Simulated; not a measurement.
**ScCo2: structure and electronic properties**

This session takes ScCo2 and sets out to relax cell and atoms and compute bands, density of states and charges.

Program: an electronic-structure code. Level of theory: DFT PBE, scalar-relativistic, plane waves, PAW. These are calculated values, not measurements.

1 further run of the same task is left out (it didn't finish).

### Step 1. Starting point

The structure is cubic, space group Fd-3m (No. 227). The conventional cell has a = 6.890 Å, b = 6.890 Å, c = 6.890 Å, α = 90.00°, β = 90.00°, γ = 90.00°. Sc (site symmetry -43m) has 12 Co at 2.86 Å and 4 Sc at 2.98 Å as nearest neighbours. Co (site symmetry -3m) has 6 Co at 2.44 Å as nearest neighbours.

As a file:

```
CELL_PARAMETERS angstrom
0.00000 3.44500 3.44500
3.44500 0.00000 3.44500
3.44500 3.44500 0.00000
ATOMIC_POSITIONS crystal
Sc 0.50000 0.50000 0.50000
Sc 0.75000 0.75000 0.75000
Co 0.12500 0.12500 0.12500
Co 0.62500 0.12500 0.12500
Co 0.12500 0.12500 0.62500
Co 0.12500 0.62500 0.12500
```

Source of the structure: the Crystallography Open Database.

### Step 2. A first look at the start

input.yaml

```yaml
crystal:
  lattice:
    - [0.0, 3.445, 3.445]
    - [3.445, 0.0, 3.445]
    - [3.445, 3.445, 0.0]
  atoms:
    - { symbol: Sc, position: [0.5, 0.5, 0.5] }
    - { symbol: Sc, position: [0.75, 0.75, 0.75] }
    - { symbol: Co, position: [0.125, 0.125, 0.125], spin: 3.0 }
    - { symbol: Co, position: [0.625, 0.125, 0.125], spin: 3.0 }
    - { symbol: Co, position: [0.125, 0.125, 0.625], spin: 3.0 }
    - { symbol: Co, position: [0.125, 0.625, 0.125], spin: 3.0 }
basis:
  ecutwfc: 420
kpoints:
  mp_grid: { grid: [4, 4, 4] }
hamiltonian:
  xc: pbe
scf:
  occupations: { method: gaussian, width: 0.1 }
  lower_state_search: "off"
output:
  forces: true
  stress: true
  eigenvalues: true
  populations: true
magnetization:
  spin_polarized: true
```

Launch:

```
dft run input.yaml --threads 1 --pin off --max-ram 2560MiB --backend cpu --events-out ev --progress --plain --runs-dir out
```

Standard output, shortened:

```text
[...]
SCF converged after 18 iterations
Magnetization: 3.3254 μB (46.6627 up, 43.3373 down)
Absolute magnetization: 5.2805 μB (∫|ρ↑−ρ↓|, with the PAW one-centre terms)
Spin contamination: 0.2891 ħ² per cell (⟨S²⟩ above its minimum at these occupations)
Per-site moments (μB) at R_I (Å): [(-0.24345782279177183, 1.1782827790361052), (-0.24345782279177203, 1.178282779036105), (1.0726613427284257, 1.0048429302399082), (1.072661342728425, 1.0048429302399082), (1.0726613427284257, 1.0048429302399082), (1.0726613427284244, 1.0048429302399082)]
Free energy (F): -24778.416271 eV
[...]
E sigma→0 (E₀):  -24778.399768 eV
Entropy (-TS):   -0.033006 eV (-5.501 meV/atom)
Fermi energy:    15.676425 eV
[...]
--- Forces (eV/Å), atoms counted from 1 ---
  atom   1  Sc     0.00000000    -0.00000000    -0.00000000
  atom   2  Sc     0.00000000     0.00000000    -0.00000000
  atom   3  Co     0.00000000    -0.00000000     0.00000000
  atom   4  Co     0.00000000    -0.00000000     0.00000000
  atom   5  Co     0.00000000    -0.00000000     0.00000000
  atom   6  Co     0.00000000    -0.00000000    -0.00000000
[...]
--- Stress (GPa, compression-positive) ---
        0.072136      -0.000000      -0.000000
       -0.000000       0.072136       0.000000
       -0.000000      -0.000000       0.072136
  P = ⅓ Tr σ = 0.0721 GPa (0.721 kbar)
--- Band table (eV; the first three rows and the last of 16) ---
[...]
--- Löwdin populations: 6 sites ---
  site symbol       q [e]    m [muB]
     0     Sc     10.8038    -0.3696
     1     Sc     10.8038    -0.3696
     2     Co     16.8408     1.0727
     3     Co     16.8408     1.0727
     4     Co     16.8408     1.0727
     5     Co     16.8408     1.0727
  spilling = 0.011436 (of n_electrons = 90.000000)
```

Run time: 12 s. Hardware: 1 thread of Arm Neoverse V1, shared host; peak memory 0.41 GiB.

Per atom:

```csv
atom,moment in the atom's sphere (μB),Löwdin electrons
Sc1,-0.24,10.80
Sc2,-0.24,10.80
Co3,1.07,16.84
Co4,1.07,16.84
Co5,1.07,16.84
Co6,1.07,16.84
```

The Löwdin counts miss 1.03 of the 90 electrons, which the atomic orbitals do not span, so they are no charges.

Read-out: pressure 0.1 GPa, largest force 0.00 eV/Å, gap on this mesh none (metal). By this gap the next run takes a mesh of 10×10×10.

### Step 3. Relaxing cell and atoms

input.yaml

```yaml
crystal:
  lattice:
    - [0.0, 3.445, 3.445]
    - [3.445, 0.0, 3.445]
    - [3.445, 3.445, 0.0]
  atoms:
    - { symbol: Sc, position: [0.5, 0.5, 0.5], spin: -0.27 }
    - { symbol: Sc, position: [0.75, 0.75, 0.75], spin: -0.27 }
    - { symbol: Co, position: [0.125, 0.125, 0.125], spin: 1.18 }
    - { symbol: Co, position: [0.625, 0.125, 0.125], spin: 1.18 }
    - { symbol: Co, position: [0.125, 0.125, 0.625], spin: 1.18 }
    - { symbol: Co, position: [0.125, 0.625, 0.125], spin: 1.18 }
basis:
  ecutwfc: 420
kpoints:
  mp_grid: { grid: [10, 10, 10] }
hamiltonian:
  xc: pbe
scf:
  occupations: { method: gaussian, width: 0.1 }
output:
  forces: true
  stress: true
  eigenvalues: true
  populations: true
  write_density: true
  write_potential: true
  elf: true
  volumetric_format: npy
magnetization:
  spin_polarized: true
relax:
  adjacent_minimum: "off"
  f_tol: 0.005
  max_steps: 80
  cell: { stress_tol: 0.05 }
```

Launch:

```
dft run input.yaml --threads 1 --pin off --max-ram 2560MiB --backend cpu --events-out ev --progress --plain --runs-dir out
```

Standard output:

```text
Warning: RAYON_NUM_THREADS=1 ignored (pool sized by the plan → 1); use --threads N
Engine: dft, aarch64-unknown-linux-gnu
Pseudopotentials: kind: paw
Pseudopotential: Sc, paw, valence charge 11, recommended cutoff 420 eV (normal), Sc.paw
Pseudopotential: Co, paw, valence charge 17, recommended cutoff 420 eV (normal), Co.paw
Functional definition: PBE
  parameter kappa = 0.804
  parameter beta = 0.06672455060314922
  exchange = pbe_x(kappa = kappa, mu = beta*pi^2/3)
  correlation = pbe_c(beta = beta)
Crystal: 6 atoms, lattice volume = 81.771 Å³
Basis set: ecut = 420 eV, 1639 PW (Γ), exchange–correlation on 72×72×72 points (8 copies of the dense FFT grid, shifted against one another)
Bands: 58, of which v1, the nominal top of the filled ones, is band 45 counted from 1 (44 counted from 0)
Symmetry: 48 space group operations
Space group: Fd-3m (ITA 227), of the structure as read, at distance tolerance 4.3e-5 Å
Magnetic group: BNS 227.128 (UNI 1630), of the structure as read, at distance tolerance 4.3e-5 Å
k-points: 47 of 1000
Non-local potential: Sc, projectors of the file, l = 0: 3, l = 1: 2, l = 2: 3, l = 3: 1
Non-local potential: Co, projectors of the file, l = 0: 3, l = 1: 2, l = 2: 3, l = 3: 1
PAW form: soft (Blöchl's): semilocal exchange-correlation on the pseudo side does not see the compensation charge
PAW one-centre angular grid: Sc, 590 points (default); XC on 64 Gauss nodes
PAW one-centre angular grid: Co, 590 points (default); XC on 64 Gauss nodes
Initial density: superposition of atomic densities (chi_scale 0.1, normalization cell)
Starting moments: Σ|m| = 5.26 μB on 6 of 6 sites
Initial wavefunctions: pseudopotential atomic-orbital guess
Functional: x = pbe(κ = 0.804, μ = 0.2195149727645171), c = pbe(β = 0.06672455060314922)
SCF iter   1: F=—  HF=-24777.209744 eV  |F-HF|=—  |Δ(HF+E_count)|=         —  Δρ=6.28e-2 (↑3.03e-2 ↓6.28e-2)  dr2=4.17e0  dr2_m=2.70e-1  M=4.234 μB ∫|m|=5.281 μB  β_m=0.30  ethr=3.10e-3  ⟨swp⟩=4.1  Hψ=15713  notcnv=0
Mixer restart at iter 1: flushing history
preconditioner: auto → Kerker (q_TF=auto, 2.772 Å⁻¹)  [metal: Δε(μ)=0.008 eV  Ē_g=10.405 eV  σ=0.100 eV  W_gap=0.04  n_scr=26 (ndim 8)  ℏωp=30.2 eV  f_vac=0.000  D(μ)=8.60/eV (n_scr^D=112)]
spin=Collinear: Kerker preconditioning applied to the charge; magnetization (m = ρ↑ − ρ↓) channel mixes plain (no charge-response kernel on spin).
SCF iter   2: F=—  HF=-24775.564142 eV  |F-HF|=—  |Δ(HF+E_count)|=    1.65e0  Δρ=2.27e-2 (↑1.90e-2 ↓2.27e-2)  dr2=1.53e0  dr2_m=1.65e-1  M=4.116 μB ∫|m|=5.337 μB  β_m=0.34  ethr=3.10e-3  ⟨swp⟩=2.0  Hψ=8705  notcnv=0  defer=416
SCF iter   3: F=—  HF=-24776.695806 eV  |F-HF|=—  |Δ(HF+E_count)|=    1.13e0  Δρ=1.86e-2 (↑1.86e-2 ↓1.51e-2)  dr2=1.52e0  dr2_m=6.93e-2  M=3.990 μB ∫|m|=5.360 μB  β_m=0.67  ethr=1.70e-3  ⟨swp⟩=2.0  Hψ=6171  notcnv=0  defer=416
SCF iter   4: F=—  HF=-24778.434236 eV  |F-HF|=—  |Δ(HF+E_count)|=    1.74e0  Δρ=1.59e-2 (↑1.38e-2 ↓1.59e-2)  dr2=1.04e0  dr2_m=4.28e-3  M=3.652 μB ∫|m|=5.378 μB  β_m=0.79  ethr=1.69e-3  ⟨swp⟩=3.0  Hψ=8738  notcnv=0  defer=412
SCF iter   5: F=—  HF=-24778.298337 eV  |F-HF|=—  |Δ(HF+E_count)|=   1.36e-1  Δρ=1.35e-2 (↑1.35e-2 ↓1.12e-2)  dr2=2.95e-1  dr2_m=1.51e-3  M=3.494 μB ∫|m|=5.345 μB  β_m=0.90  ethr=1.16e-3  ⟨swp⟩=2.2  Hψ=8715  notcnv=0  defer=423
SCF iter   6: F=—  HF=-24778.366911 eV  |F-HF|=—  |Δ(HF+E_count)|=         —  Δρ=4.20e-3 (↑3.95e-3 ↓4.20e-3)  dr2=3.09e-2  dr2_m=6.74e-5  M=3.512 μB ∫|m|=5.405 μB  β_m=0.90  ethr=3.28e-4  ⟨swp⟩=2.0  Hψ=8006  notcnv=0  defer=421
Mixer restart at iter 6: flushing history
SCF iter   7: F=—  HF=-24778.383382 eV  |F-HF|=—  |Δ(HF+E_count)|=   1.65e-2  Δρ=6.39e-3 (↑6.39e-3 ↓4.04e-3)  dr2=4.15e-2  dr2_m=1.11e-3  M=3.536 μB ∫|m|=5.445 μB  β_m=0.64  ethr=3.44e-5  ⟨swp⟩=2.0  Hψ=10670  notcnv=0  defer=422
SCF iter   8: F=—  HF=-24778.371417 eV  |F-HF|=—  |Δ(HF+E_count)|=   1.20e-2  Δρ=1.34e-3 (↑1.34e-3 ↓4.70e-4)  dr2=8.20e-4  dr2_m=3.01e-4  M=3.534 μB ∫|m|=5.440 μB  β_m=0.82  ethr=3.44e-5  ⟨swp⟩=2.0  Hψ=8656  notcnv=0  defer=417
SCF iter   9: F=—  HF=-24778.370848 eV  |F-HF|=—  |Δ(HF+E_count)|=   5.69e-4  Δρ=8.81e-4 (↑8.81e-4 ↓7.14e-4)  dr2=1.19e-3  dr2_m=6.07e-6  M=3.539 μB ∫|m|=5.451 μB  β_m=0.91  ethr=9.11e-7  ⟨swp⟩=2.0  Hψ=7473  notcnv=0  defer=418
SCF iter  10: F=—  HF=-24778.370862 eV  |F-HF|=—  |Δ(HF+E_count)|=   1.38e-5  Δρ=2.31e-4 (↑2.31e-4 ↓1.96e-4)  dr2=9.17e-5  dr2_m=2.65e-7  M=3.536 μB ∫|m|=5.446 μB  β_m=0.95  ethr=9.11e-7  ⟨swp⟩=2.0  Hψ=7278  notcnv=0  defer=419
SCF iter  11: F=—  HF=-24778.370853 eV  |F-HF|=—  |Δ(HF+E_count)|=   8.92e-6  Δρ=3.53e-5 (↑1.38e-5 ↓3.53e-5)  dr2=7.09e-7  dr2_m=3.25e-7  M=3.536 μB ∫|m|=5.446 μB  β_m=0.97  ethr=1.02e-7  ⟨swp⟩=2.0  Hψ=7218  notcnv=0  defer=419
SCF iter  12: F=—  HF=-24778.370854 eV  |F-HF|=—  |Δ(HF+E_count)|=   5.39e-7  Δρ=6.27e-6 (↑4.62e-6 ↓6.27e-6)  dr2=4.34e-8  dr2_m=1.15e-8  M=3.536 μB ∫|m|=5.447 μB  β_m=0.99  ethr=7.88e-10  ⟨swp⟩=2.0  Hψ=9607  notcnv=0  defer=419
SCF iter  13: F=—  HF=-24778.370854 eV  |F-HF|=—  |Δ(HF+E_count)|=   6.00e-9  Δρ=6.48e-6 (↑6.48e-6 ↓6.30e-6)  dr2=9.02e-8  dr2_m=1.76e-10  M=3.536 μB ∫|m|=5.447 μB  β_m=0.99  ethr=4.83e-11  ⟨swp⟩=2.0  Hψ=9390  notcnv=0  defer=419
SCF iter  14: F=-24778.370854 eV  HF=-24778.370854 eV  |F-HF|=1.55e-8  |Δ(HF+E_count)|=   8.50e-9  Δρ=3.13e-6 (↑1.18e-6 ↓3.13e-6)  dr2=1.80e-8  dr2_m=7.98e-10  M=3.536 μB ∫|m|=5.447 μB  ethr=4.83e-11  ⟨swp⟩=10.9  Hψ=30528  notcnv=0
SCF 1 converged in 14 iterations: F = -24778.370854 eV  dr2 = 1.80e-8
relax step   1: F+E_penalty+E_count = -24778.37085375 eV  Δ(F+E_penalty+E_count) = +0.000e0 eV  max|allowed force component| = 3.855e-18 eV/Å  Δτ_max = 0.0000 Å  P = +0.280 GPa  Ω = 81.771 Å³  (14 SCF iters, dr2 threshold 1.00e-7 eV, accepted)
[... 17 lines left out ...]
relax step   2: F+E_penalty+E_count = -24778.37090132 eV  Δ(F+E_penalty+E_count) = -4.757e-5 eV  max|allowed force component| = 6.110e-17 eV/Å  Δτ_max = 0.0000 Å  P = +0.057 GPa  Ω = 81.901 Å³  energy of the carried Pulay correction = -8.873e-5 eV  (9 SCF iters, dr2 threshold 1.96e-7 eV, accepted)
[... 14 lines left out ...]
relax step   3: F+E_penalty+E_count = -24778.37088428 eV  Δ(F+E_penalty+E_count) = +1.704e-5 eV  max|allowed force component| = 4.799e-17 eV/Å  Δτ_max = 0.0000 Å  P = -0.001 GPa  Ω = 81.934 Å³  energy of the carried Pulay correction = -1.116e-4 eV  (9 SCF iters, dr2 threshold 8.23e-9 eV, accepted)
[... 14 lines left out ...]
relax step   4: F+E_penalty+E_count = -24778.37101761 eV  Δ(F+E_penalty+E_count) = -1.333e-4 eV  max|allowed force component| = 5.821e-17 eV/Å  Δτ_max = 0.0000 Å  P = +0.000 GPa  Ω = 81.934 Å³  stress off target by 4.37e-4 GPa  SCF on the basis re-selected at this cell (its energy is not comparable with the rows above)  (9 SCF iters)
basis re-selected at this cell: Δ(F+E_penalty+E_count) = -1.333e-4 eV, ΔP = +0.001 GPa vs the last step (what re-selecting the basis moved, of the pressure what is left beyond the Pulay correction that the steps carried, after the strain that the cell walked since its last selection, with what the two solves' SCF thresholds leave and, on support functions, any second-order correction that the steps lacked; it is no measure of the basis error at this ecutwfc). This SCF's stress stands 4.37e-4 GPa from its target on what of the cell is left free (relax.cell.stress_tol is 5.00e-2 GPa) and its largest allowed force component is 5.82e-17 eV/Å (relax.f_tol is 5.00e-3 eV/Å): within both
SCF converged after 9 iterations
Magnetization: 3.5495 μB (46.7747 up, 43.2253 down)
Absolute magnetization: 5.4758 μB (∫|ρ↑−ρ↓|, with the PAW one-centre terms)
Spin contamination: 0.3032 ħ² per cell (⟨S²⟩ above its minimum at these occupations)
Per-site moments (μB) at R_I (Å): [(-0.2388633156873289, 1.1790674004192803), (-0.23886331568732905, 1.17906740041928), (1.1250378483777002, 1.0055120576037517), (1.1250378483776993, 1.0055120576037517), (1.1250378483776995, 1.0055120576037517), (1.1250378483776997, 1.0055120576037517)]
Free energy (F): -24778.371018 eV
Harris-Foulkes:  -24778.371018 eV  (|F-HF|=1.46e-11)
Internal energy: -24778.341714 eV  (E = F + TS)
E sigma→0 (E₀):  -24778.356366 eV
Entropy (-TS):   -0.029303 eV (-4.884 meV/atom)
Fermi energy:    15.658578 eV
--- Per-component energies (eV) ---
  E_band       = -1366.832279
  E_kinetic    = 2348.181011
  E_local      = -14923.063136  (includes V_loc(G=0)·N_el)
  E_nonlocal   = 1974.776007
  E_hartree    = 6251.959003
  E_xc         = -848.754288
  E_vxc        = -1084.456085  (∫ρ·V_xc dr)
  E_paw        = -7970.352118  (= ΣΔE_a)
  E_vpaw       = -2186.188203  (= ΣTr[D̂ρ^β])
  E_aug_tail   = 0.000382  (compensation charges beyond the density's cutoff)
  E_ewald      = -11611.088575
  E_smearing   = -0.029303  (= −TS)
  E_closure    = -0.000000  (closes the sum)
  Σ components = -24778.371018   (vs F -24778.371018, Δ=0.00e0)
--- Forces (eV/Å), atoms counted from 1 ---
  atom   1  Sc     0.00000000     0.00000000     0.00000000
  atom   2  Sc     0.00000000    -0.00000000    -0.00000000
  atom   3  Co     0.00000000    -0.00000000    -0.00000000
  atom   4  Co     0.00000000    -0.00000000    -0.00000000
  atom   5  Co     0.00000000     0.00000000    -0.00000000
  atom   6  Co     0.00000000    -0.00000000    -0.00000000
  max |Σ_I F_I| component: 1.85e-17 eV/Å
--- Stress (GPa, compression-positive) ---
        0.000437       0.000000       0.000000
        0.000000       0.000437      -0.000000
        0.000000      -0.000000       0.000437
  P = ⅓ Tr σ = 0.0004 GPa (0.004 kbar)
--- Band table (eV; the first three rows and the last of 94) ---
  k-point 0 ↑: bands = ["-79.9096", "-79.8626", "-79.8626", "-79.8626", "-43.4583", "-43.2367", "-43.2367", "-43.2367", "-43.1346", "-43.1346", "-43.0554", "-43.0554", "-43.0554", "-43.0208", "-43.0208", "-43.0208", "-33.3681", "-33.2526", "-12.1005", "-12.1005", "-12.1005", "-11.8552", "-11.8552", "-11.8552", "8.0800", "11.1915", "11.7195", "11.7195", "11.7195", "12.5680", "12.5680", "12.5680", "12.7264", "12.7264", "14.4267", "14.4267", "14.4425", "14.4425", "14.4425", "14.5032", "14.5032", "14.5032", "15.2310", "15.2310", "15.5974", "15.5974", "15.5974", "15.6855", "15.6855", "15.6855", "16.7270", "17.3659", "17.3659", "17.3659", "19.6670", "19.6670", "22.2992", "22.2992"]
[... 3 lines left out ...]
--- Relaxed structure (3 steps of the walk, 3 accepted, 1 SCFs on fresh bases) ---
  F+E_penalty+E_count = -24778.37101761 eV   max|allowed force component| = 5.821e-17 eV/Å   (the final SCF, on the basis selected at the relaxed cell)
  cell:  # Å, volume = 81.9342 Å³
    - [3.901144212685686e-35, 3.447294033922188, 3.447294033922188]
    - [3.447294033922188, 6.36921504111947e-36, 3.447294033922188]
    - [3.447294033922188, 3.447294033922188, -5.015756844881596e-35]
  atoms:
    - { symbol: Sc, position: [0.5, 0.5, 0.5] }
    - { symbol: Sc, position: [0.75, 0.75, 0.75] }
    - { symbol: Co, position: [0.125, 0.125, 0.125] }
    - { symbol: Co, position: [0.625, 0.125, 0.125] }
    - { symbol: Co, position: [0.125, 0.125, 0.625] }
    - { symbol: Co, position: [0.125, 0.625, 0.125] }
--- Löwdin populations: 6 sites ---
  site symbol       q [e]    m [muB]
     0     Sc     10.8055    -0.3651
     1     Sc     10.8055    -0.3651
     2     Co     16.8388     1.1229
     3     Co     16.8388     1.1229
     4     Co     16.8388     1.1229
     5     Co     16.8388     1.1229
  spilling = 0.011485 (of n_electrons = 90.000000)
```

Wall time 3.1 min (1 thread of Arm Neoverse V1, shared host); peak memory 0.64 GiB.

Step by step:

| step | E - E(step 1) (eV/cell) | largest force component (eV/Å) | pressure (GPa) | volume (Å³) |
| --- | --- | --- | --- | --- |
| 1 | 0.0000 | 0.0000 | 0.28 | 81.77 |
| 2 | 0.0000 | 0.0000 | 0.06 | 81.90 |
| 3 | 0.0000 | 0.0000 | 0.00 | 81.93 |
| 4 | -0.0002 | 0.0000 | 0.00 | 81.93 |

Step 1 is the start. Step 4 repeats the geometry before it on a plane-wave basis chosen anew for that cell, so its energy need not be comparable with the rows above.

Lengths and angles in the start's conventional setting:

|  | before | after | change |
| --- | --- | --- | --- |
| a (Å) | 6.890 | 6.895 | +0.1 % |
| b (Å) | 6.890 | 6.895 | +0.1 % |
| c (Å) | 6.890 | 6.895 | +0.1 % |
| volume (Å³/atom) | 13.63 | 13.66 | +0.2 % |
| shortest distance (Å) | 2.436 | 2.438 | +0.1 % |
| space group (0.01 Å) | Fd-3m | Fd-3m | same |

Forces and stress were held to the start's 48 operations: a distortion of lower symmetry was not tested.

By site:

```csv
atom,moment in the atom's sphere (μB),Löwdin electrons
Sc1,-0.24,10.81
Sc2,-0.24,10.81
Co3,1.13,16.84
Co4,1.13,16.84
Co5,1.13,16.84
Co6,1.13,16.84
```

The Löwdin counts miss 1.03 of the 90 electrons, which the atomic orbitals do not span, so they are no charges.

The maps below are laid out on this run's own conventional cell (a, b, c = 6.895, 6.895, 6.895 Å).

Density in a lattice plane of the grid's cell (edges 6.89 and 6.89 Å, at 0.125 of the third edge), which holds Co.

Values in e/Å³, 12 rows by 12 columns:
```
 0.59  0.25  0.21  0.17  0.13  0.17  0.33  0.22  0.21  0.58 12.34 12.24
 0.58  0.21  0.22  0.33  0.17  0.13  0.17  0.21  0.25  0.59 12.25 12.34
 0.25  0.17  0.33  0.91  0.33  0.17  0.25  0.58  0.60  0.38  0.59  0.58
 0.17  0.13  0.17  0.33  0.22  0.21  0.58 12.30 12.35  0.60  0.25  0.21
 0.33  0.17  0.13  0.17  0.21  0.25  0.59 12.26 12.30  0.58  0.21  0.22
 0.91  0.33  0.17  0.25  0.58  0.59  0.38  0.59  0.58  0.25  0.17  0.33
 0.33  0.22  0.21  0.58 12.34 12.24  0.59  0.25  0.21  0.17  0.13  0.17
 0.17  0.21  0.25  0.59 12.25 12.34  0.58  0.21  0.22  0.33  0.17  0.13
 0.25  0.58  0.60  0.38  0.59  0.58  0.25  0.17  0.33  0.91  0.33  0.17
 0.58 12.30 12.35  0.60  0.25  0.21  0.17  0.13  0.17  0.33  0.22  0.21
 0.59 12.26 12.30  0.58  0.21  0.22  0.33  0.17  0.13  0.17  0.21  0.25
 0.38  0.59  0.58  0.25  0.17  0.33  0.91  0.33  0.17  0.25  0.58  0.59
```
Columns run along the first of these edges and rows up along the second, over one cell in 12 and 12 even steps from the bottom left corner. Atoms in the plane (fractional): Co at (0.12, 0.12), Co at (0.62, 0.62), Co at (0.38, 0.38), Co at (0.88, 0.88).

ELF in the same plane.

Ten even steps from ' ' (0.07) to '@' (0.95):
```
..::::::::------..    ..::..    ::::....--++--..
  ::----::......              ::--::..--%%@@%%--
..::--::              ......::----::  --%%@@%%--
..::::    ..::..    ..------::::::::....--++--..
::--::  ..::==--    ::--::......  ..::..  ......
----..    ..::..    ::::....--++--....::::::::--
....              ::--::..--%%@@%%--  ::----::..
          ......::----::  --%%@@%%--..::--::    
::..    ..------::::::::....--++--....::::    ..
==--..  ::--::......  ..::..  ......::--::    --
::..    ::::....--++--....::::::::------..    ..
      ::--::..--%%@@%%--  ::----::......        
....::----::  --%%@@%%--..::--::              ..
----::::::::....--++--....::::    ..::..    ..--
::......  ..::..  ......::--::  ..::==--    ::--
....--++--....::::::::------..    ..::..    ::::
..--%%@@%%--  ::----::......              ::--::
  --%%@@%%--..::--::              ......::----::
....--++--....::::    ..::..    ..------::::::::
::..  ......::--::    --==--..  ::--::......  ..
```
Columns run along the first of these edges and rows up along the second, over one cell in 24 and 20 even steps from the bottom left corner. Atoms in the plane (fractional): Co at (0.12, 0.12), Co at (0.62, 0.62), Co at (0.38, 0.38), Co at (0.88, 0.88).

Both are smooth fields of the valence electrons: close to the nuclei they are not physical.

Spin density (up less down) in a lattice plane of the grid's cell (edges 6.89 and 6.89 Å, at 0.125 of the third edge), which holds Co.

Ten even steps from '0' (-0.02 e/Å³) to '9' (2.86 e/Å³):
```
000000000000000000001110
000000000000000000014941
000000000000000000014941
000000000000000000001110
000000000000000000000000
000000000000001110000000
000000000000014941000000
000000000000014941000000
000000000000001110000000
000000000000000000000000
000000001110000000000000
000000014941000000000000
000000014941000000000000
000000001110000000000000
000000000000000000000000
001110000000000000000000
014941000000000000000000
014941000000000000000000
001110000000000000000000
000000000000000000000000
```
Columns run along the first of these edges and rows up along the second, over one cell in 24 and 20 even steps from the bottom left corner. Atoms in the plane (fractional): Co at (0.12, 0.12), Co at (0.62, 0.62), Co at (0.38, 0.38), Co at (0.88, 0.88).

[end of part 1 of 2]
